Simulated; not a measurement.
# Li2S: single points about a listed cell, part 2 of 2

A set of self-consistent runs on Li2S under moves of single atoms, further strains and shifts, distortions that keep the symmetry, to map its energy surface near the listed cell.

DFT PBE, scalar-relativistic, plane waves, PAW.

**8. Changing settings: mp_grid.shift [0.5, 0.5, 0.5], n_extra_bands 8**

File input.yaml:

```yaml
crystal:
  lattice:
    - [0.0, 2.83550608, 2.83550608]
    - [2.83550608, 0.0, 2.83550608]
    - [2.83550608, 2.83550608, 0.0]
  atoms:
    - { symbol: Li, position: [0.25, 0.25, 0.25] }
    - { symbol: Li, position: [0.75, 0.75, 0.75] }
    - { symbol: S, position: [0.0, 0.0, 0.0] }
basis:
  ecutwfc: 420
kpoints:
  mp_grid: { grid: [8, 8, 8], shift: [0.5, 0.5, 0.5] }
hamiltonian:
  xc: pbe
scf:
  occupations: { method: gaussian, width: 0.02 }
  n_extra_bands: 8
output:
  forces: true
  eigenvalues: true
  stress: true
```

Command:

```bash
$ dft run input.yaml --threads 1 --pin off --max-ram 1331MiB --backend cpu --events-out ev --progress --plain --runs-dir out
```

The program printed:

```text
Warning: crystal.symmetry: narrowed to the stabiliser of the k-point mesh — unitary ops 48 → 12; excluded 36 operations that carry a point of the 8×8×8 mesh (shift [0.5, 0.5, 0.5]) off the mesh (the run samples exactly the mesh kpoints.mp_grid names, as under crystal.symmetry.detect: false, and its converged state has the mesh's symmetry, not the crystal's; ε∞, the Born charges and the force constants of a linear response (`dielectric:` by the response, `phonons.method: dfpt`) are averaged over those of the crystal's operations that the state keeps within a tolerance, where `mesh_tensors`, `unaveraged_element` or `gamma_mean_max_change_ev_ang2` stands beside them; a row that `dielectric.field_direction` solves alone is averaged likewise, with nothing beside; a Γ-centred mesh of equal divisions is mapped onto itself by every operation and keeps the whole group, as does a half-shifted one under kpoints.further_shifts: images)
Warning: RAYON_NUM_THREADS=1 ignored (pool sized by the plan → 1); use --threads N
scf.n_extra_bands = 8 over 6 filled bands (N_el = 12.0): the run solves 14 bands
Engine: dft, x86_64-unknown-linux-gnu
Pseudopotentials: kind: paw
Pseudopotential: Li, paw, valence charge 3, recommended cutoff 420 eV (normal), Li.paw
Pseudopotential: S, paw, valence charge 6, recommended cutoff 420 eV (normal), S.paw
Functional definition: PBE
  parameter kappa = 0.804
  parameter beta = 0.06672455060314922
  exchange = pbe_x(kappa = kappa, mu = beta*pi^2/3)
  correlation = pbe_c(beta = beta)
Crystal: 3 atoms, lattice volume = 45.595 Å³
Basis set: ecut = 420 eV, 893 PW (Γ), exchange–correlation on 54×54×54 points (8 copies of the dense FFT grid, shifted against one another)
Bands: 14, of which v1, the nominal top of the filled ones, is band 6 counted from 1 (5 counted from 0)
Symmetry: 12 space group operations
k-points: 60 of 512
Non-local potential: Li, projectors of the file, l = 0: 3, l = 1: 2, l = 2: 1
Non-local potential: S, projectors of the file, l = 0: 2, l = 1: 2, l = 2: 2
PAW form: soft (Blöchl's): semilocal exchange-correlation on the pseudo side does not see the compensation charge
PAW one-centre angular grid: Li, 110 points (default); XC on 64 Gauss nodes
PAW one-centre angular grid: S, 110 points (default); XC on 64 Gauss nodes
Initial density: superposition of atomic densities (neutral atoms: chi_scale 0, normalization atom), corrected by the library's trained network
Initial wavefunctions: pseudopotential atomic-orbital guess
Functional: x = pbe(κ = 0.804, μ = 0.2195149727645171), c = pbe(β = 0.06672455060314922)
SCF iter   1: F=—  HF=-1315.504621 eV  |F-HF|=—  |Δ(HF+E_count)|=         —  Δρ=3.53e-4  dr2=6.25e-5  ethr=1.77e-3  ⟨swp⟩=5.2  Hψ=4578  notcnv=0
preconditioner: auto → none  [insulator: Δε(μ)=3.540 eV  Ē_g=13.660 eV  σ=0.020 eV  W_gap=1.00  n_scr=8 (ndim 8)  ℏωp=15.6 eV  f_vac=0.001  D(μ)=0.00/eV (n_scr^D=0)  ε∞_Penn≈2.3]
SCF iter   2: F=—  HF=-1315.504290 eV  |F-HF|=—  |Δ(HF+E_count)|=   3.31e-4  Δρ=3.66e-4  dr2=9.87e-5  ethr=5.21e-7  ⟨swp⟩=2.3  Hψ=1764  notcnv=0  defer=126
SCF iter   3: F=—  HF=-1315.504276 eV  |F-HF|=—  |Δ(HF+E_count)|=   1.41e-5  Δρ=1.75e-4  dr2=2.03e-5  ethr=5.21e-7  ⟨swp⟩=2.1  Hψ=859  notcnv=0  defer=126
SCF iter   4: F=—  HF=-1315.504292 eV  |F-HF|=—  |Δ(HF+E_count)|=   1.56e-5  Δρ=7.13e-5  dr2=3.81e-6  ethr=1.69e-7  ⟨swp⟩=2.0  Hψ=912  notcnv=0  defer=126
SCF iter   5: F=—  HF=-1315.504291 eV  |F-HF|=—  |Δ(HF+E_count)|=   9.89e-7  Δρ=3.21e-5  dr2=7.69e-7  ethr=3.18e-8  ⟨swp⟩=1.4  Hψ=753  notcnv=0  defer=126
SCF iter   6: F=-1315.504290 eV  HF=-1315.504290 eV  |F-HF|=7.33e-8  |Δ(HF+E_count)|=   2.22e-7  Δρ=1.15e-5  dr2=9.72e-8  ethr=8.33e-10  ⟨swp⟩=5.6  Hψ=3522  notcnv=0
SCF 1 converged in 6 iterations: F = -1315.504290 eV  dr2 = 9.72e-8
SCF converged after 6 iterations
Free energy (F): -1315.504290 eV
Harris-Foulkes:  -1315.504290 eV  (|F-HF|=7.33e-8)
Internal energy: -1315.504290 eV  (E = F + TS)
E sigma→0 (E₀):  -1315.504290 eV
Fermi energy:    4.185460 eV
--- Per-component energies (eV) ---
  E_band       = -176.737831
  E_kinetic    = 153.010647
  E_local      = -366.395552  (includes V_loc(G=0)·N_el)
  E_nonlocal   = -38.041213
  E_hartree    = 111.301669
  E_xc         = -120.334120
  E_vxc        = -117.404403  (∫ρ·V_xc dr)
  E_paw        = -642.510967  (= ΣΔE_a)
  E_vpaw       = -30.507392  (= ΣTr[D̂ρ^β])
  E_aug_tail   = 0.000027  (compensation charges beyond the density's cutoff)
  E_ewald      = -412.534782
  E_smearing   = -0.000000  (= −TS)
  E_closure    = -0.000000  (closes the sum)
  Σ components = -1315.504290   (vs F -1315.504290, Δ=0.00e0)
--- Forces (eV/Å), atoms counted from 1 ---
  atom   1  Li     0.00000542     0.00000542     0.00000542
  atom   2  Li    -0.00000542    -0.00000542    -0.00000542
  atom   3  S     -0.00000000    -0.00000000    -0.00000000
  max |Σ_I F_I| component: 4.63e-18 eV/Å
--- Stress (GPa, compression-positive) ---
        0.770938      -0.000106      -0.000106
       -0.000106       0.770938      -0.000106
       -0.000106      -0.000106       0.770938
  P = ⅓ Tr σ = 0.7709 GPa (7.709 kbar)
--- Band table (eV; the first three rows and the last of 60) ---
  k-point 0: bands = ["-41.6911", "-41.6468", "-8.6075", "2.2683", "2.4159", "2.4159", "6.9080", "8.7307", "8.7307", "8.7567", "13.2011", "13.2011", "14.9838", "15.4761"]
  k-point 1: bands = ["-41.6886", "-41.6489", "-8.5324", "1.6177", "2.1631", "2.3708", "7.4061", "8.9827", "9.0781", "9.1865", "11.9766", "12.9670", "15.3806", "16.3715"]
  k-point 2: bands = ["-41.6830", "-41.6539", "-8.3767", "0.5567", "1.9452", "2.1844", "8.0542", "9.2681", "9.3014", "10.0208", "11.7608", "13.1411", "15.7694", "18.4666"]
  k-point 59: bands = ["-41.6693", "-41.6668", "-8.1546", "-0.3703", "1.5828", "1.8141", "8.5521", "9.1209", "9.4567", "11.2760", "13.8502", "14.1731", "15.9022", "17.0955"]
```

Wall time 3 s (1 thread of an x86-64 CPU, shared host); peak memory 0.34 GiB.

```tsv
run	ending	energy change	pressure (GPa)	gap (eV)	force (eV/Å)	cycles	time
step 7	converged	0	0.8	3.38	0.00	6	1.9 s
variant	converged	0.0 meV/atom	0.8	3.54	0.00	6	3 s
```

Changing the k-point mesh and band count moves the energy by 0.0 meV/atom, and the gap on the mesh goes from 3.38 to 3.54 eV. The energy is not variational in the mesh, so the sign tells nothing. A gap read on a mesh depends on which points the mesh holds, and a coarse mesh shifts the density too. Cost: 3 s against 1.9 s.

**9. All points side by side**

The summary covers parts 1 to 2.

| step | case | energy (meV/atom) | pressure (GPa) | largest force (eV/Å) | gap on the mesh (eV) |
| --- | --- | --- | --- | --- | --- |
| 2 | a change within the space group | +0.0 | 5.3 | 0.00 | 3.31 |
| 4 | one atom moved | -22.8 | 0.0 | 0.16 | 3.39 |
| 6 | a distortion that keeps the symmetry | -16.6 | 2.8 | 0.00 | 3.35 |
| 7 | a distortion that keeps the symmetry | -23.3 | 0.8 | 0.00 | 3.38 |

Energies are counted from step 2, with the smearing taken to zero. 

**Reading.** Among the distorted cells of the listed formula and level the largest force, 0.16 eV/Å, acts on S3 in step 4. Among the distorted cells of the listed formula and level the gap runs from 3.31 eV to 3.39 eV.

These are semilocal Kohn-Sham gaps, which aren't the measured quantity. Such gaps usually fall short of the measured ones.
